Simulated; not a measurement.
# YTl: a two-dimensional strain map, part 3 of 3

This session takes YTl and sets out to strain the cell in the xy plane and along z independently.

DFT r2SCAN, scalar-relativistic, plane waves, PAW. Earlier steps stand in the parts before.

**21. p = 0.040, q = 0.080**

Contents of input.yaml:

```yaml
crystal:
  lattice:
    - [3.90104, 0.0, 0.0]
    - [0.0, 3.90104, 0.0]
    - [0.0, 0.0, 4.05108]
  atoms:
    - { symbol: "Y", position: [0.5, 0.5, 0.5] }
    - { symbol: Tl, position: [0.0, 0.0, 0.0] }
basis:
  ecutwfc: 500
kpoints:
  mp_grid: { grid: [12, 12, 12] }
hamiltonian:
  xc: r2scan
scf:
  occupations: { method: gaussian, width: 0.15 }
output:
  forces: true
  stress: true
  eigenvalues: true
```

Launch:

```console
dft run input.yaml --threads 1 --pin off --max-ram 2560MiB --backend cpu --events-out ev --progress --plain --runs-dir out
```

The program printed, shortened:

```text
Warning: RAYON_NUM_THREADS=1 ignored (pool sized by the plan → 1); use --threads N
[...]
Pseudopotentials: kind: paw
Pseudopotential: Y, paw, valence charge 11, recommended cutoff 500 eV (meta_gga), Y.paw
Pseudopotential: Tl, paw, valence charge 13, recommended cutoff 500 eV (meta_gga), Tl.paw
Functional definition: r2SCAN
[...]
Crystal: 2 atoms, lattice volume = 61.650 Å³
[...]
  atom   2  Tl    -0.00000000     0.00000000     0.00000000
[...]
--- Stress (GPa, compression-positive) ---
       -5.778303       0.000000       0.000000
        0.000000      -5.778303       0.000000
        0.000000       0.000000      -6.217921
  P = ⅓ Tr σ = -5.9248 GPa (-59.248 kbar)
--- Band table (eV; the first three rows and the last of 196) ---
  k-point 0: bands = ["-35.2018", "-14.4537", "-14.4187", "-14.4187", "-1.9315", "-1.9063", "-1.7604", "-1.7604", "-1.7455", "1.2288", "10.0022", "10.0103", "12.3495", "13.0466", "13.0466", "13.1685"]
[...]
```

Run time: 22 s. Hardware: 1 thread of Arm Neoverse V2, shared host; peak memory 0.57 GiB.

**22. At p = 0.080, q = -0.040**

Changes to input.yaml since step 21:

```diff
@@ -2,5 +2,5 @@
   lattice:
-    - [3.90104, 0.0, 0.0]
-    - [0.0, 3.90104, 0.0]
-    - [0.0, 0.0, 4.05108]
+    - [4.05108, 0.0, 0.0]
+    - [0.0, 4.05108, 0.0]
+    - [0.0, 0.0, 3.60096]
   atoms:
```

Launch:

```console
dft run input.yaml --threads 1 --pin off --max-ram 2560MiB --backend cpu --events-out ev --progress --plain --runs-dir out
```

The program printed, shortened:

```text
[...]
SCF converged after 8 iterations
Free energy (F): -15319.146897 eV
[...]
E sigma→0 (E₀):  -15319.137540 eV
Entropy (-TS):   -0.018715 eV (-9.358 meV/atom)
Fermi energy:    10.569559 eV
[...]
--- Forces (eV/Å), atoms counted from 1 ---
  atom   1  Y      0.00000000    -0.00000000     0.00000000
  atom   2  Tl     0.00000000     0.00000000     0.00000000
[...]
--- Stress (GPa, compression-positive) ---
       -5.397396       0.000000       0.000000
        0.000000      -5.397396       0.000000
        0.000000       0.000000      -2.027805
  P = ⅓ Tr σ = -4.2742 GPa (-42.742 kbar)
--- Band table (eV; the first three rows and the last of 196) ---
  k-point 0: bands = ["-34.5101", "-13.7811", "-13.7811", "-13.6505", "-1.5263", "-1.4179", "-1.3050", "-1.2331", "-1.2331", "1.5607", "10.3631", "10.5646", "12.7171", "12.7171", "13.5662", "14.1774"]
[...]
```

Run time: 21 s. Hardware: 1 thread of Arm Neoverse V2, shared host; peak memory 0.55 GiB.

**23. At p = 0.080, q = 0.040**

Changes to input.yaml since step 22:

```diff
@@ -4,3 +4,3 @@
     - [0.0, 4.05108, 0.0]
-    - [0.0, 0.0, 3.60096]
+    - [0.0, 0.0, 3.90104]
   atoms:
```

Launch:

```console
dft run input.yaml --threads 1 --pin off --max-ram 2560MiB --backend cpu --events-out ev --progress --plain --runs-dir out
```

The program printed, shortened:

```text
[...]
SCF converged after 7 iterations
Free energy (F): -15319.005700 eV
[...]
E sigma→0 (E₀):  -15318.997091 eV
Entropy (-TS):   -0.017218 eV (-8.609 meV/atom)
Fermi energy:    9.606003 eV
[...]
--- Forces (eV/Å), atoms counted from 1 ---
  atom   1  Y      0.00000000     0.00000000     0.00000000
  atom   2  Tl    -0.00000000     0.00000000     0.00000000
[...]
--- Stress (GPa, compression-positive) ---
       -7.192714       0.000000       0.000000
        0.000000      -7.192714       0.000000
        0.000000       0.000000      -6.667933
  P = ⅓ Tr σ = -7.0178 GPa (-70.178 kbar)
--- Band table (eV; the first three rows and the last of 196) ---
  k-point 0: bands = ["-35.7925", "-15.0270", "-15.0270", "-14.9921", "-2.3378", "-2.3117", "-2.1914", "-2.1765", "-2.1765", "0.9335", "9.5291", "9.5696", "12.0270", "12.0270", "12.5053", "12.6741"]
[...]
```

Wall time 23 s (1 thread of Arm Neoverse V2, shared host); peak memory 0.57 GiB.

**24. Point p = -0.040, q = -0.040**

Changes to input.yaml since step 23:

```diff
@@ -2,5 +2,5 @@
   lattice:
-    - [4.05108, 0.0, 0.0]
-    - [0.0, 4.05108, 0.0]
-    - [0.0, 0.0, 3.90104]
+    - [3.60096, 0.0, 0.0]
+    - [0.0, 3.60096, 0.0]
+    - [0.0, 0.0, 3.60096]
   atoms:
```

Launch:

```console
dft run input.yaml --threads 1 --pin off --max-ram 2560MiB --backend cpu --events-out ev --progress --plain --runs-dir out
```

The program printed, shortened:

```text
Warning: RAYON_NUM_THREADS=1 ignored (pool sized by the plan → 1); use --threads N
[...]
[... 4 set-up lines as earlier in the session ...]
[...]
Crystal: 2 atoms, lattice volume = 46.693 Å³
[...]
  atom   2  Tl    -0.00000000     0.00000000    -0.00000000
[...]
--- Stress (GPa, compression-positive) ---
       12.325476       0.000000       0.000000
        0.000000      12.325476       0.000000
        0.000000       0.000000      12.325476
  P = ⅓ Tr σ = 12.3255 GPa (123.255 kbar)
--- Band table (eV; the first three rows and the last of 84) ---
  k-point 0: bands = ["-30.2819", "-9.5517", "-9.5517", "-9.5517", "1.3691", "1.3691", "1.7677", "1.7677", "1.7677", "3.8340", "13.8962", "13.8962", "17.6258", "17.6258", "17.6258", "18.3400"]
[...]
```

Wall time 8.7 s (1 thread of Arm Neoverse V2, shared host); peak memory 0.41 GiB.

**25. At p = -0.040, q = 0.040**

Changes to input.yaml since step 24:

```diff
@@ -4,3 +4,3 @@
     - [0.0, 3.60096, 0.0]
-    - [0.0, 0.0, 3.60096]
+    - [0.0, 0.0, 3.90104]
   atoms:
@@ -20 +20,5 @@
   eigenvalues: true
+  write_density: true
+  write_potential: true
+  elf: true
+  volumetric_format: npy
```

Launch:

```console
dft run input.yaml --threads 1 --pin off --max-ram 2560MiB --backend cpu --events-out ev --progress --plain --runs-dir out
```

The program printed, shortened:

```text
[...]
SCF converged after 8 iterations
Free energy (F): -15319.207243 eV
[...]
E sigma→0 (E₀):  -15319.200067 eV
Entropy (-TS):   -0.014351 eV (-7.176 meV/atom)
Fermi energy:    12.780060 eV
[...]
--- Forces (eV/Å), atoms counted from 1 ---
  atom   1  Y      0.00000000     0.00000000     0.00000000
  atom   2  Tl     0.00000000    -0.00000000     0.00000000
[...]
--- Stress (GPa, compression-positive) ---
        4.632358       0.000000       0.000000
        0.000000       4.632358       0.000000
        0.000000       0.000000       4.608402
  P = ⅓ Tr σ = 4.6244 GPa (46.244 kbar)
--- Band table (eV; the first three rows and the last of 196) ---
  k-point 0: bands = ["-31.8080", "-11.1362", "-11.0258", "-11.0258", "0.3285", "0.4010", "0.6735", "0.6735", "0.7279", "2.9924", "12.6456", "12.6568", "15.0206", "16.6161", "16.6161", "16.6644"]
[...]
```

Run time: 27 s. Hardware: 1 thread of Arm Neoverse V2, shared host; peak memory 0.5 GiB.

Density in a lattice plane of the grid's cell (edges 3.60 and 3.90 Å, at 0.000 of the third edge), which holds Tl.

Values in e/Å³, 12 rows by 12 columns:
```
6.25 4.65 2.28 0.84 0.32 0.17 0.14 0.17 0.32 0.84 2.28 4.65
2.64 2.05 1.10 0.49 0.24 0.15 0.13 0.15 0.24 0.49 1.10 2.05
0.75 0.63 0.43 0.26 0.17 0.12 0.11 0.12 0.17 0.26 0.43 0.63
0.28 0.25 0.21 0.16 0.13 0.11 0.10 0.11 0.13 0.16 0.21 0.25
0.15 0.14 0.13 0.12 0.10 0.10 0.10 0.10 0.10 0.12 0.13 0.14
0.12 0.12 0.11 0.10 0.10 0.09 0.09 0.09 0.10 0.10 0.11 0.12
0.15 0.14 0.13 0.12 0.10 0.10 0.10 0.10 0.10 0.12 0.13 0.14
0.28 0.25 0.21 0.16 0.13 0.11 0.10 0.11 0.13 0.16 0.21 0.25
0.75 0.63 0.43 0.26 0.17 0.12 0.11 0.12 0.17 0.26 0.43 0.63
2.64 2.05 1.10 0.49 0.24 0.15 0.13 0.15 0.24 0.49 1.10 2.05
6.25 4.65 2.28 0.84 0.32 0.17 0.14 0.17 0.32 0.84 2.28 4.65
9.20 6.57 3.07 1.05 0.36 0.18 0.14 0.18 0.36 1.05 3.07 6.57
```
Columns run along the first of these edges and rows up along the second, over one cell in 12 and 12 even steps from the bottom left corner. Atoms in the plane (fractional): Tl at (0.00, 0.00).

ELF in the same plane.

Ten even steps from ' ' (0.00) to '@' (0.41):
```
      --**%%%%######%%%%%%######%%%%**--    
  ..::++%%%%%%####%%%%%%%%%%####%%%%%%++::..
==++**%%%%%%%%%%%%%%%%%%%%%%%%%%%%%%%%%%**++
%%%%@@@@%%%%%%@@@@@@@@@@@@@@@@@@%%%%%%@@@@%%
%%%%%%%%%%%%@@@@@@@@%%%%%%@@@@@@@@%%%%%%%%%%
######%%@@@@@@@@@@%%%%%%%%%%@@@@@@@@@@%%####
%%%%%%@@@@@@@@@@%%##******##%%@@@@@@@@@@%%%%
@@@@@@@@@@@@%%##****++++++****##%%@@@@@@@@@@
@@@@@@@@@@%%##**++++======++++**##%%@@@@@@@@
@@@@@@@@@@%%##**++==========++**##%%@@@@@@@@
@@@@@@@@@@%%##**++++======++++**##%%@@@@@@@@
@@@@@@@@@@@@%%##****++++++****##%%@@@@@@@@@@
%%%%%%@@@@@@@@@@%%##******##%%@@@@@@@@@@%%%%
######%%@@@@@@@@@@%%%%%%%%%%@@@@@@@@@@%%####
%%%%%%%%%%%%@@@@@@@@%%%%%%@@@@@@@@%%%%%%%%%%
%%%%@@@@%%%%%%@@@@@@@@@@@@@@@@@@%%%%%%@@@@%%
==++**%%%%%%%%%%%%%%%%%%%%%%%%%%%%%%%%%%**++
  ..::++%%%%%%####%%%%%%%%%%####%%%%%%++::..
      --**%%%%######%%%%%%######%%%%**--    
      ::**%%%%##################%%%%**::    
```
Columns run along the first of these edges and rows up along the second, over one cell in 22 and 20 even steps from the bottom left corner. Atoms in the plane (fractional): Tl at (0.00, 0.00).

Both are smooth fields of the valence electrons: close to the nuclei they are not physical.

**26. Point p = 0.040, q = -0.040**

Changes to input.yaml since step 25:

```diff
@@ -2,5 +2,5 @@
   lattice:
-    - [3.60096, 0.0, 0.0]
-    - [0.0, 3.60096, 0.0]
-    - [0.0, 0.0, 3.90104]
+    - [3.90104, 0.0, 0.0]
+    - [0.0, 3.90104, 0.0]
+    - [0.0, 0.0, 3.60096]
   atoms:
@@ -20,5 +20 @@
   eigenvalues: true
-  write_density: true
-  write_potential: true
-  elf: true
-  volumetric_format: npy
```

Launch:

```console
dft run input.yaml --threads 1 --pin off --max-ram 2560MiB --backend cpu --events-out ev --progress --plain --runs-dir out
```

The program printed, shortened:

```text
[...]
SCF converged after 7 iterations
Free energy (F): -15319.243086 eV
[...]
E sigma→0 (E₀):  -15319.235115 eV
Entropy (-TS):   -0.015941 eV (-7.970 meV/atom)
Fermi energy:    11.625355 eV
[...]
--- Forces (eV/Å), atoms counted from 1 ---
  atom   1  Y      0.00000000    -0.00000000     0.00000000
  atom   2  Tl    -0.00000000    -0.00000000     0.00000000
[...]
--- Stress (GPa, compression-positive) ---
       -1.481864       0.000000       0.000000
        0.000000      -1.481864       0.000000
        0.000000       0.000000       0.805431
  P = ⅓ Tr σ = -0.7194 GPa (-7.194 kbar)
--- Band table (eV; the first three rows and the last of 196) ---
  k-point 0: bands = ["-33.2428", "-12.5193", "-12.5193", "-12.4175", "-0.6371", "-0.5587", "-0.3816", "-0.3233", "-0.3233", "2.2273", "11.4572", "11.5575", "14.1501", "14.1501", "14.9732", "15.4082"]
[...]
```

Wall time 21 s (1 thread of Arm Neoverse V2, shared host); peak memory 0.53 GiB.

**27. At p = 0.040, q = 0.040**

Changes to input.yaml since step 26:

```diff
@@ -4,3 +4,3 @@
     - [0.0, 3.90104, 0.0]
-    - [0.0, 0.0, 3.60096]
+    - [0.0, 0.0, 3.90104]
   atoms:
```

Launch:

```console
dft run input.yaml --threads 1 --pin off --max-ram 2560MiB --backend cpu --events-out ev --progress --plain --runs-dir out
```

The program printed, shortened:

```text
[...]
SCF converged after 6 iterations
Free energy (F): -15319.179455 eV
[...]
E sigma→0 (E₀):  -15319.170751 eV
Entropy (-TS):   -0.017409 eV (-8.705 meV/atom)
Fermi energy:    10.567512 eV
[...]
--- Forces (eV/Å), atoms counted from 1 ---
  atom   1  Y      0.00000000     0.00000000    -0.00000000
  atom   2  Tl    -0.00000000     0.00000000    -0.00000000
[...]
--- Stress (GPa, compression-positive) ---
       -4.586896       0.000000       0.000000
        0.000000      -4.586896       0.000000
        0.000000       0.000000      -4.586896
  P = ⅓ Tr σ = -4.5869 GPa (-45.869 kbar)
--- Band table (eV; the first three rows and the last of 84) ---
  k-point 0: bands = ["-34.5964", "-13.8313", "-13.8313", "-13.8313", "-1.5007", "-1.5007", "-1.3171", "-1.3171", "-1.3171", "1.5382", "10.4891", "10.4891", "13.3839", "13.3839", "13.3839", "13.8413"]
[...]
```

Wall time 9.7 s (1 thread of Arm Neoverse V2, shared host); peak memory 0.46 GiB.

**28. The scan collected**

Energy above the undisturbed cell in meV/atom; points alike by symmetry are filled in, and a dash was not computed:

```
 p \ q  -0.080  -0.040  0.000  0.040  0.080
-0.080   483.5   332.5  217.8  129.6   66.5
-0.040   213.4   121.2   60.9   24.2    4.2
 0.000    71.6    21.7    0.0   -0.8   14.2
 0.040    25.6     6.3   12.6   38.1   76.7
 0.080    49.6    54.4   80.6  125.0  181.3
```

Pressure in GPa:

```
 p \ q  -0.080  -0.040  0.000  0.040  0.080
-0.080    31.0    23.8   17.8   12.8    8.6
-0.040    17.6    12.3    8.1    4.6    1.7
 0.000     8.3     4.6    1.6   -0.9   -2.8
 0.040     1.9    -0.7   -2.9   -4.6   -5.9
 0.080    -2.4    -4.3   -5.8   -7.0   -7.9
```

**29. Summary of results**

The summary covers parts 1 to 3.

| quantity | value |
| --- | --- |
| highest point | 483.5 meV/atom at (p, q) = (-0.080, -0.080) |
| lowest point away from the origin | -0.8 meV/atom at (0.000, 0.040) |

What this shows: Of the points run, the lowest is (0.000, 0.040), 0.8 meV/atom below the undisturbed cell, which was taken as given and not relaxed at this level. At |p| = |q| = 0.080, points where p and q have the same sign cost 332.4 meV/atom on average, those of opposite sign 58.1: stretching in the plane is cheaper with a contraction along z. The runs treat Tl without spin-orbit coupling.
